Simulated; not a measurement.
# BeBH (triplet): one geometry, many settings at distance B1–Be2 = 6.251 Å

What do other methods and options give for BeBH (triplet) at this geometry, and how long do they take?

Method: the settings change from run to run; program: unnamed code, Gaussian basis.

23 further runs of the same task are left out: 10 for a known fault of the program, 11 that didn't finish, 2 set aside as unsound or not needed.

## Step 1: The system

The geometry derives from a PBE0/def2-TZVP stationary point (not a proven minimum). One bond is set to the value named and the two fragments are kept rigid.

3 atoms, charge 0, spin multiplicity 3.

Atoms are counted from 1 here; the program's logs count them from 0.

Bond lengths: B1–H3 1.189 Å.

## Step 2: CCSD(T)/cc-pVDZ

File in.yaml:

```yaml
crystal:
  periodic: [false, false, false]
  atoms:
    - {symbol: B, position_ang: [0.000000, 0.000000, 1.687202]}
    - {symbol: Be, position_ang: [0.000000, 0.000000, -4.563798]}
    - {symbol: H, position_ang: [0.000000, 0.000000, 2.876597]}
basis:
  gaussian: {orbitals: cc-pVDZ}
magnetization: {spin_polarized: false, initial_magnetization: 2}
hamiltonian: {xc: {name: B3LYP}}
correlation: {method: ccsd_t, electrons: outside_noble_gas}
scf: {lower_state_search: off}
```

Command:

```console
dft run in.yaml --threads 1 --pin off --events-out ev --progress --plain --max-ram 2393MiB
```

Log:

```text
Functional definition: B3LYP
  name "B3LYP"
  cite "Stephens, Devlin, Chabalowski & Frisch, J. Phys. Chem. 98, 11623 (1994) doi:10.1021/j100096a001"
  cite "Becke, Phys. Rev. A 38, 3098 (1988) doi:10.1103/PhysRevA.38.3098"
  cite "Lee, Yang & Parr, Phys. Rev. B 37, 785 (1988) doi:10.1103/PhysRevB.37.785"
  cite "Vosko, Wilk & Nusair, Can. J. Phys. 58, 1200 (1980) doi:10.1139/p80-159"
  parameter a0 = 0.2
  parameter ax = 0.72
  parameter ac = 0.81
  exchange = (1 - a0 - ax)*slater_x + ax*b88_x + a0*exact_x
  correlation = (1 - ac)*vwn_rpa_c + ac*lyp_c
these checks for a lower state are left out or cut short: stability, starts, cluster_reference, orbital_swaps, neighbouring_geometries, increment
307 factors; integrals over basis functions are off by at most 7.2e-4 eV
mean field evaluation 1: about -1078.1033 eV, gradient 1.8e1 eV
mean field evaluation 2: about -1078.1025 eV, gradient 1.8e1 eV
mean field evaluation 4: about -1050.1257 eV, gradient 2.9e1 eV
mean field evaluation 8: about -1079.8543 eV, gradient 1.5e1 eV
mean field evaluation 16: about -1086.3242 eV, gradient 3.2e-5 eV
mean field -1086.32419086 eV, -39.9216776772 hartree, gradient 9.1e-7 eV, S^2 2.000000; 0 other end points of the search recorded, 0 dependent functions left out
2 core orbitals not correlated: weight in the atoms' cores, before any rotation towards them, 1.000 or more for the frozen orbitals, at most 0.000 for the correlated occupied ones
reference -1079.73212607 eV, -39.6794237644 hartree; 4, 2 occupied and 27, 29 virtual orbitals, 307 factors
second order -1.84785171 eV of doubles, -0.06430432 eV of singles
cycle   1  -2.43839409 eV  change   -5.3e-1 eV  update   8.3e-2
cycle   2  -2.77556817 eV  change   -3.4e-1 eV  update   4.3e-2
cycle   3  -2.79410188 eV  change   -1.9e-2 eV  update   9.5e-3
cycle   4  -2.79725169 eV  change   -3.1e-3 eV  update   1.6e-3
cycle   5  -2.79566815 eV  change    1.6e-3 eV  update   7.1e-4
cycle   6  -2.79580081 eV  change   -1.3e-4 eV  update   3.4e-4
cycle   7  -2.79638508 eV  change   -5.8e-4 eV  update   9.5e-5
cycle   8  -2.79629462 eV  change    9.0e-5 eV  update   2.8e-5
cycle   9  -2.79625678 eV  change    3.8e-5 eV  update   1.2e-5
cycle  10  -2.79627741 eV  change   -2.1e-5 eV  update   4.8e-6
cycle  11  -2.79627503 eV  change    2.4e-6 eV  update   1.8e-6
perturbative correction -0.02306374 eV, -0.0008475768 hartree
Total energy: -1082.55146484 eV, -39.7830325531 hartree
Checks for a lower state left out: stability, starts, cluster_reference, orbital_swaps, neighbouring_geometries, increment
```

It took 0.82 s on 1 thread of Arm Neoverse V1, shared host.

From the report: correlation -2.8193 eV; T1 0.013; largest double amplitude 0.15. The orbitals are Kohn-Sham ones, so correlation energy and T1 don't compare with those on Hartree-Fock orbitals.

## Step 3: NEVPT2(6,6)/cc-pVDZ

in.yaml: that of step 2 with these lines changed.

```diff
@@ -9,4 +9,2 @@
 magnetization: {spin_polarized: false, initial_magnetization: 2}
-hamiltonian: {xc: {name: B3LYP}}
-correlation: {method: ccsd_t, electrons: outside_noble_gas}
-scf: {lower_state_search: off}
+correlation: {method: sc_nevpt2, electrons: valence, active_space: {window: {electrons: 6, orbitals: 6}}}
```

Launched as before.

Log:

```text
Functional definition: HF
  name "HF"
  cite "Fock, Z. Phys. 61, 126 (1930) doi:10.1007/BF01340294"
  parent pbe
  exchange = exact_x
  correlation = 0
307 factors; integrals over basis functions are off by at most 7.2e-4 eV
mean field evaluation 1: about -1078.6647 eV, gradient 7.5e0 eV
mean field evaluation 2: about -1078.6649 eV, gradient 7.5e0 eV
mean field evaluation 4: about -1079.8004 eV, gradient 1.1e0 eV
mean field evaluation 8: about -1079.8293 eV, gradient 2.6e-3 eV
mean field evaluation 16: about -1079.8293 eV, gradient 1.9e-3 eV
mean field -1079.82926106 eV, -39.6829934094 hartree, gradient 3.7e-6 eV, S^2 2.000000; 2 other end points of the search recorded, 0 dependent functions left out
reference -1079.82926106 eV, -39.6829934094 hartree; 6, 4 occupied and 27, 29 virtual orbitals, 307 factors
state -1080.71222355 eV, -39.7154416822 hartree
state -1080.71222355 eV, -39.7154416822 hartree; corrected -1081.72385045 eV, -39.7526182853 hartree
state -1080.68770244 eV, -39.7145405483 hartree
state -1080.68770244 eV, -39.7145405483 hartree; corrected -1081.79089562 eV, -39.7550821499 hartree
state -1080.68770244 eV, -39.7145405483 hartree; corrected -1081.79089562 eV, -39.7550821499 hartree
WARN: the results are in doubt because another end's mean lies 0.025 eV lower, and its corrected mean 0.067 eV higher
Total energy: -1081.79089562 eV, -39.7550821499 hartree
In doubt: another end's mean lies 0.025 eV lower, and its corrected mean 0.067 eV higher
```

Wall time 0.7 s (1 thread of Arm Neoverse V1, shared host).

From the report: 96 determinants; active occupations 2.00, 1.84, 1.00, 1.00, 0.08, 0.08. The program marks this result as in doubt; its last lines say why.

## Step 4: CCSD/cc-pVDZ

in.yaml: that of step 3 with these lines changed.

```diff
@@ -9,2 +9,4 @@
 magnetization: {spin_polarized: false, initial_magnetization: 2}
-correlation: {method: sc_nevpt2, electrons: valence, active_space: {window: {electrons: 6, orbitals: 6}}}
+hamiltonian: {xc: {name: PBE}}
+correlation: {method: ccsd, electrons: outside_noble_gas}
+output: {forces: true}
```

The command is unchanged.

Log:

```text
Functional definition: PBE
  name "PBE"
  cite "Perdew, Burke & Ernzerhof, Phys. Rev. Lett. 77, 3865 (1996) doi:10.1103/PhysRevLett.77.3865"
  parent pbe
  parameter kappa = 0.804
  parameter beta = 0.06672455060314922
  exchange = pbe_x(kappa = kappa, mu = beta*pi^2/3)
  correlation = pbe_c(beta = beta)
307 factors; integrals over basis functions are off by at most 7.2e-4 eV
mean field evaluation 1: about -1074.8504 eV, gradient 2.1e1 eV
mean field evaluation 2: about -1074.8494 eV, gradient 2.1e1 eV
mean field evaluation 4: about -1047.5153 eV, gradient 2.9e1 eV
mean field evaluation 8: about -1076.6442 eV, gradient 1.3e1 eV
mean field evaluation 16: about -1083.6954 eV, gradient 3.5e-2 eV
mean field evaluation 32: about -1083.6955 eV, gradient 2.1e-6 eV
mean field evaluation 64: about -993.3319 eV, gradient 3.5e1 eV
mean field -1083.69547507 eV, -39.8250741536 hartree, gradient 3.8e-6 eV, S^2 2.000000; 3 other end points of the search recorded, 0 dependent functions left out
mean field evaluation 96: about -1079.8663 eV, gradient 1.8e-2 eV
mean field evaluation 128: about -1079.8665 eV, gradient 1.0e-2 eV
mean field evaluation 160: about -1079.8664 eV, gradient 2.8e-2 eV
mean field evaluation 192: about -1078.7363 eV, gradient 3.9e-1 eV
mean field evaluation 224: about -1079.7599 eV, gradient 1.3e0 eV
mean field evaluation 256: about -1079.8648 eV, gradient 1.6e-1 eV
mean field evaluation 288: about -1079.8520 eV, gradient 3.1e-1 eV
2 core orbitals not correlated: weight in the atoms' cores, before any rotation towards them, 1.000 or more for the frozen orbitals, at most 0.000 for the correlated occupied ones
reference -1079.70597843 eV, -39.6784628563 hartree; 4, 2 occupied and 27, 29 virtual orbitals, 307 factors
second order -1.85248418 eV of doubles, -0.07238227 eV of singles
cycle   1  -2.45153665 eV  change   -5.3e-1 eV  update   8.3e-2
cycle   2  -2.78776683 eV  change   -3.4e-1 eV  update   4.3e-2
cycle   3  -2.80623161 eV  change   -1.8e-2 eV  update   9.5e-3
cycle   4  -2.80919980 eV  change   -3.0e-3 eV  update   1.6e-3
cycle   5  -2.80795682 eV  change    1.2e-3 eV  update   7.1e-4
cycle   6  -2.80785277 eV  change    1.0e-4 eV  update   3.5e-4
cycle   7  -2.80844469 eV  change   -5.9e-4 eV  update   9.8e-5
cycle   8  -2.80838962 eV  change    5.5e-5 eV  update   3.0e-5
cycle   9  -2.80833729 eV  change    5.2e-5 eV  update   1.4e-5
cycle  10  -2.80835549 eV  change   -1.8e-5 eV  update   4.9e-6
cycle  11  -2.80835307 eV  change    2.4e-6 eV  update   2.0e-6
cycle  12  -2.80835438 eV  change   -1.3e-6 eV  update   8.9e-7
cycle  13  -2.80835420 eV  change    1.7e-7 eV  update   3.6e-7
the calculation of the forces begins
Total energy: -1082.51433263 eV, -39.7816679697 hartree
Atom 0 at     0.000000     0.000000     1.687202 Å, force     0.000000     0.000000    -0.511750 eV/Å
Atom 1 at     0.000000     0.000000    -4.563798 Å, force     0.000000    -0.000000     0.000970 eV/Å
Atom 2 at     0.000000     0.000000     2.876597 Å, force     0.000000     0.000000     0.510780 eV/Å
Dipole moment:     0.000000    -0.000000     0.050741 e Å
```

Run time: 2.8 s. Hardware: 1 thread of Arm Neoverse V1, shared host.

From the report: correlation -2.8084 eV; T1 0.013; largest double amplitude 0.15. The orbitals are Kohn-Sham ones, so correlation energy and T1 don't compare with those on Hartree-Fock orbitals.

## Step 5: BCCD(T) on ROHF/def2-mTZVP

File in.yaml:

```yaml
crystal:
  periodic: [false, false, false]
  atoms:
    - {symbol: B, position_ang: [0.000000, 0.000000, 1.687202]}
    - {symbol: Be, position_ang: [0.000000, 0.000000, -4.563798]}
    - {symbol: H, position_ang: [0.000000, 0.000000, 2.876597]}
basis:
  gaussian: {orbitals: def2-mTZVP}
magnetization: {spin_polarized: false, initial_magnetization: 2}
correlation: {method: bccd_t, electrons: outside_noble_gas}
```

The command is unchanged.

Log:

```text
Functional definition: HF
  name "HF"
  cite "Fock, Z. Phys. 61, 126 (1930) doi:10.1007/BF01340294"
  parent pbe
  exchange = exact_x
  correlation = 0
356 factors; integrals over basis functions are off by at most 1.1e-3 eV
mean field evaluation 1: about -1078.5807 eV, gradient 7.8e0 eV
mean field evaluation 2: about -1078.5816 eV, gradient 7.8e0 eV
mean field evaluation 4: about -1079.8642 eV, gradient 1.5e0 eV
mean field evaluation 8: about -1079.9064 eV, gradient 2.0e-3 eV
mean field evaluation 16: about -1079.9008 eV, gradient 2.6e-1 eV
mean field evaluation 32: about -1079.8571 eV, gradient 1.9e0 eV
mean field evaluation 64: about -1078.6069 eV, gradient 4.5e-4 eV
mean field evaluation 96: about -1078.6069 eV, gradient 6.0e-4 eV
mean field evaluation 128: about -1071.8485 eV, gradient 1.9e-2 eV
mean field -1079.90640736 eV, -39.6858284836 hartree, gradient 9.6e-6 eV, S^2 2.000000; 4 other end points of the search recorded, 0 dependent functions left out
mean field evaluation 160: about -1079.9354 eV, gradient 1.8e-2 eV
mean field evaluation 192: about -1079.9201 eV, gradient 2.9e-1 eV
mean field evaluation 224: about -1079.9354 eV, gradient 1.1e-2 eV
mean field evaluation 256: about -1079.8496 eV, gradient 1.0e0 eV
mean field evaluation 288: about -1079.9355 eV, gradient 1.6e-3 eV
determinant -1079.90640736 eV, -39.6858284836 hartree, with singles and doubles -1082.39889206 eV, -39.7774256069 hartree
determinant -1078.60685023 eV, -39.6380706400 hartree, with singles and doubles -1080.76125677 eV, -39.7172436200 hartree
determinant -1078.57714037 eV, -39.6369788226 hartree, with singles and doubles -1080.73660957 eV, -39.7163378520 hartree
2 core orbitals not correlated: weight in the atoms' cores, before any rotation towards them, 1.000 or more for the frozen orbitals, at most 0.000 for the correlated occupied ones
reference -1079.90640736 eV, -39.6858284836 hartree; 4, 2 occupied and 27, 29 virtual orbitals, 356 factors
second order -1.56851547 eV of doubles, -0.01685354 eV of singles
cycle   1  -2.48055444 eV  change   -7.5e-2 eV  update   2.4e-2
cycle   2  -2.48956229 eV  change   -9.0e-3 eV  update   8.3e-3
cycle   3  -2.49941746 eV  change   -9.9e-3 eV  update   3.1e-3
cycle   4  -2.50229946 eV  change   -2.9e-3 eV  update   1.2e-3
cycle   5  -2.50213916 eV  change    1.6e-4 eV  update   4.6e-4
cycle   6  -2.50202853 eV  change    1.1e-4 eV  update   1.3e-4
cycle   7  -2.50200289 eV  change    2.6e-5 eV  update   4.7e-5
cycle   8  -2.50199429 eV  change    8.6e-6 eV  update   2.0e-5
cycle   9  -2.50199196 eV  change    2.3e-6 eV  update   9.0e-6
cycle  10  -2.50199258 eV  change   -6.2e-7 eV  update   3.5e-6
perturbative correction -0.02190372 eV, -0.0008049470 hartree
Total energy: -1082.43030367 eV, -39.7785799622 hartree
```

It took 1.4 s on 1 thread of Arm Neoverse V1, shared host.

From the report: correlation -2.5239 eV; largest double amplitude 0.15.

## Step 6: NEVPT4(SD)(6,4)/STO-3G

in.yaml: that of step 5 with these lines changed.

```diff
@@ -7,4 +7,5 @@
 basis:
-  gaussian: {orbitals: def2-mTZVP}
+  gaussian: {orbitals: STO-3G}
 magnetization: {spin_polarized: false, initial_magnetization: 2}
-correlation: {method: bccd_t, electrons: outside_noble_gas}
+correlation: {method: fic_nevpt4_sd, electrons: valence, active_space: {window: {electrons: 6, orbitals: 4}}}
+scf: {lower_state_search: off}
```

The command is unchanged.

Log:

```text
Functional definition: HF
  name "HF"
  cite "Fock, Z. Phys. 61, 126 (1930) doi:10.1007/BF01340294"
  parent pbe
  exchange = exact_x
  correlation = 0
these checks for a lower state are left out or cut short: stability, starts, cluster_reference, orbital_swaps, neighbouring_geometries, increment
130 factors; integrals over basis functions are off by at most 2.1e-5 eV
mean field evaluation 1: about -1062.9271 eV, gradient 6.2e0 eV
mean field evaluation 2: about -1062.9301 eV, gradient 6.2e0 eV
mean field evaluation 4: about -1064.0312 eV, gradient 3.4e-1 eV
mean field evaluation 8: about -1064.0324 eV, gradient 5.3e-2 eV
mean field -1064.03244723 eV, -39.1024712088 hartree, gradient 2.5e-6 eV, S^2 2.000000; 0 other end points of the search recorded, 0 dependent functions left out
reference -1064.03244723 eV, -39.1024712088 hartree; 6, 4 occupied and 5, 7 virtual orbitals, 130 factors
state -1064.03244723 eV, -39.1024712088 hartree
state -1064.03244723 eV, -39.1024712088 hartree; corrected -1065.56847936 eV, -39.1589193482 hartree
Total energy: -1065.56847936 eV, -39.1589193482 hartree
Checks for a lower state left out: stability, starts, cluster_reference, orbital_swaps, neighbouring_geometries, increment
```

Run time: 0.27 s. Hardware: 1 thread of Arm Neoverse V1, shared host.

From the report: 6 determinants; active occupations 2.00, 2.00, 1.00, 1.00.

## Step 7: CCSDT(Q) on UHF/6-31G

File in.yaml:

```yaml
crystal:
  periodic: [false, false, false]
  atoms:
    - {symbol: B, position_ang: [0.000000, 0.000000, 1.687202]}
    - {symbol: Be, position_ang: [0.000000, 0.000000, -4.563798]}
    - {symbol: H, position_ang: [0.000000, 0.000000, 2.876597]}
basis:
  gaussian: {orbitals: 6-31G, point_charges: [{charge: -0.50, position_ang: [4.371, -0.924, -0.704]}]}
magnetization: {spin_polarized: true, initial_magnetization: 2}
correlation: {method: ccsdt_q, electrons: all}
scf: {lower_state_search: full}
```

Launched as before.

Log:

```text
Functional definition: HF
  name "HF"
  cite "Fock, Z. Phys. 61, 126 (1930) doi:10.1007/BF01340294"
  parent pbe
  exchange = exact_x
  correlation = 0
427 factors; integrals over basis functions are off by at most 1.2e-7 eV
mean field evaluation 1: about -1078.4987 eV, gradient 6.7e0 eV
mean field evaluation 2: about -1078.4991 eV, gradient 6.7e0 eV
mean field evaluation 4: about -1079.4031 eV, gradient 1.3e0 eV
mean field evaluation 8: about -1079.4524 eV, gradient 2.6e-2 eV
mean field evaluation 16: about -1079.4622 eV, gradient 7.4e-2 eV
mean field evaluation 32: about -1079.4692 eV, gradient 1.7e-6 eV
mean field evaluation 64: about -1079.4524 eV, gradient 7.1e-6 eV
mean field evaluation 96: about -1079.4678 eV, gradient 7.6e-2 eV
mean field evaluation 128: about -1079.4660 eV, gradient 1.2e-1 eV
mean field evaluation 160: about -1079.4691 eV, gradient 2.1e-2 eV
mean field evaluation 192: about -1079.4664 eV, gradient 3.2e-2 eV
mean field evaluation 224: about -1079.3804 eV, gradient 1.7e0 eV
mean field evaluation 256: about -1071.1347 eV, gradient 8.3e0 eV
mean field evaluation 288: about -1077.9687 eV, gradient 8.4e-2 eV
mean field evaluation 320: about -1079.4288 eV, gradient 1.6e-3 eV
mean field evaluation 352: about -1077.9778 eV, gradient 1.1e-1 eV
mean field evaluation 384: about -1076.5379 eV, gradient 2.2e-1 eV
mean field evaluation 416: about -1076.5181 eV, gradient 7.3e-1 eV
mean field evaluation 448: about -1076.5567 eV, gradient 7.0e-1 eV
mean field evaluation 480: about -1076.4894 eV, gradient 2.0e-2 eV
mean field evaluation 512: about -1079.4054 eV, gradient 5.5e-1 eV
mean field evaluation 544: about -1077.9573 eV, gradient 4.6e-1 eV
mean field evaluation 576: about -1077.9065 eV, gradient 2.6e-2 eV
mean field evaluation 608: about -1076.5455 eV, gradient 7.5e-3 eV
mean field evaluation 640: about -1076.5078 eV, gradient 9.4e-2 eV
mean field evaluation 672: about -1076.5038 eV, gradient 5.3e-4 eV
mean field evaluation 704: about -1076.5047 eV, gradient 1.3e-1 eV
mean field evaluation 736: about -1076.4476 eV, gradient 7.5e-3 eV
mean field evaluation 768: about -1076.4472 eV, gradient 5.0e-4 eV
mean field evaluation 800: about -1077.9630 eV, gradient 9.6e-2 eV
mean field evaluation 832: about -1077.9059 eV, gradient 2.4e-4 eV
mean field evaluation 864: about -1076.5075 eV, gradient 7.1e-3 eV
mean field evaluation 896: about -1076.4294 eV, gradient 1.5e0 eV
mean field evaluation 928: about -1076.4473 eV, gradient 3.7e-3 eV
mean field evaluation 960: about -1077.9575 eV, gradient 4.1e-2 eV
mean field evaluation 992: about -1077.9164 eV, gradient 1.2e-1 eV
mean field evaluation 1024: about -1076.5039 eV, gradient 1.3e-3 eV
mean field evaluation 1056: about -1076.5066 eV, gradient 2.5e-2 eV
mean field evaluation 1088: about -1076.1440 eV, gradient 3.7e0 eV
mean field evaluation 1120: about -1076.4473 eV, gradient 1.5e-2 eV
mean field evaluation 1152: about -1076.5075 eV, gradient 5.7e-4 eV
mean field -1079.46924794 eV, -39.6697631711 hartree, gradient 1.9e-10 eV, S^2 2.167457; 36 other end points of the search recorded, 0 dependent functions left out
determinant -1079.46924794 eV, -39.6697631711 hartree, with singles and doubles -1081.62511479 eV, -39.7489898168 hartree
determinant -1079.42881945 eV, -39.6682774517 hartree, with singles and doubles -1081.58486748 eV, -39.7475107553 hartree
determinant -1079.41201553 eV, -39.6676599190 hartree, with singles and doubles -1081.59281723 eV, -39.7478029033 hartree
determinant -1078.18292429 eV, -39.6224916489 hartree, with singles and doubles -1079.65519586 eV, -39.6765966312 hartree
determinant -1077.97639265 eV, -39.6149017514 hartree, with singles and doubles -1079.71263700 eV, -39.6787075543 hartree
determinant -1077.96490284 eV, -39.6144795087 hartree, with singles and doubles -1079.70321559 eV, -39.6783613239 hartree
determinant -1077.90587313 eV, -39.6123102068 hartree, with singles and doubles -1079.64574725 eV, -39.6762494014 hartree
determinant -1076.54736786 eV, -39.5623860589 hartree, with singles and doubles -1078.39299323 eV, -39.6302115402 hartree
determinant -1076.54570910 eV, -39.5623251004 hartree, with singles and doubles -1078.39364973 eV, -39.6302356662 hartree
determinant -1076.54549071 eV, -39.5623170748 hartree, with singles and doubles -1078.39290561 eV, -39.6302083200 hartree
determinant -1076.50752956 eV, -39.5609220284 hartree, with singles and doubles -1078.35161175 eV, -39.6286907989 hartree
determinant -1076.50751749 eV, -39.5609215848 hartree, with singles and doubles -1078.35161110 eV, -39.6286907751 hartree
determinant -1076.50384502 eV, -39.5607866241 hartree, with singles and doubles -1078.35089844 eV, -39.6286645852 hartree
determinant -1076.50362417 eV, -39.5607785078 hartree, with singles and doubles -1078.35014737 eV, -39.6286369838 hartree
determinant -1076.48959690 eV, -39.5602630152 hartree, with singles and doubles -1078.33722200 eV, -39.6281619854 hartree
determinant -1076.48940759 eV, -39.5602560583 hartree, with singles and doubles -1078.33657941 eV, -39.6281383704 hartree
determinant -1076.44741023 eV, -39.5587126838 hartree, with singles and doubles -1078.29306691 eV, -39.6265393158 hartree
determinant -1076.44722534 eV, -39.5587058891 hartree, with singles and doubles -1078.29242674 eV, -39.6265157897 hartree
determinant -1079.46924794 eV, -39.6697631711 hartree, with singles and doubles -1081.63365146 eV, -39.7493035337 hartree
determinant -1079.42881945 eV, -39.6682774517 hartree, with singles and doubles -1081.59341535 eV, -39.7478248836 hartree
determinant -1079.41201553 eV, -39.6676599190 hartree, with singles and doubles -1081.59350620 eV, -39.7478282225 hartree
determinant -1079.45241260 eV, -39.6691444841 hartree, with singles and doubles -1081.63305731 eV, -39.7492816991 hartree
determinant -1079.45241260 eV, -39.6691444841 hartree, with singles and doubles -1081.63374183 eV, -39.7493068544 hartree
reference -1079.45241260 eV, -39.6691444841 hartree; 6, 4 occupied and 14, 16 virtual orbitals, 427 factors
second order -1.29098189 eV of doubles, -0.00000000 eV of singles
cycle   1  -1.77216369 eV  change   -4.8e-1 eV  update   9.1e-2
cycle   2  -2.19042970 eV  change   -4.2e-1 eV  update   4.8e-2
cycle   3  -2.18380531 eV  change    6.6e-3 eV  update   7.0e-3
cycle   4  -2.20318889 eV  change   -1.9e-2 eV  update   3.0e-3
cycle   5  -2.19519810 eV  change    8.0e-3 eV  update   1.3e-3
cycle   6  -2.19579513 eV  change   -6.0e-4 eV  update   2.4e-4
cycle   7  -2.19584041 eV  change   -4.5e-5 eV  update   7.9e-5
cycle   8  -2.19576395 eV  change    7.6e-5 eV  update   3.1e-5
cycle   9  -2.19581245 eV  change   -4.8e-5 eV  update   1.1e-5
cycle  10  -2.19582232 eV  change   -9.9e-6 eV  update   3.2e-6
cycle  11  -2.19581885 eV  change    3.5e-6 eV  update   1.2e-6
cycle  12  -2.19581889 eV  change   -4.2e-8 eV  update   6.8e-7
perturbative correction -0.00016603 eV, -0.0000061013 hartree
Total energy: -1081.64839752 eV, -39.7498454413 hartree
```

Run time: 4 s. Hardware: 1 thread of Arm Neoverse V1, shared host.

From the report: ⟨S²⟩ of the determinant 2.001 (pure triplet: 2.00); correlation -2.1960 eV; T1 0.009; largest double amplitude 0.17.

(Continued in part 2 of 2.)
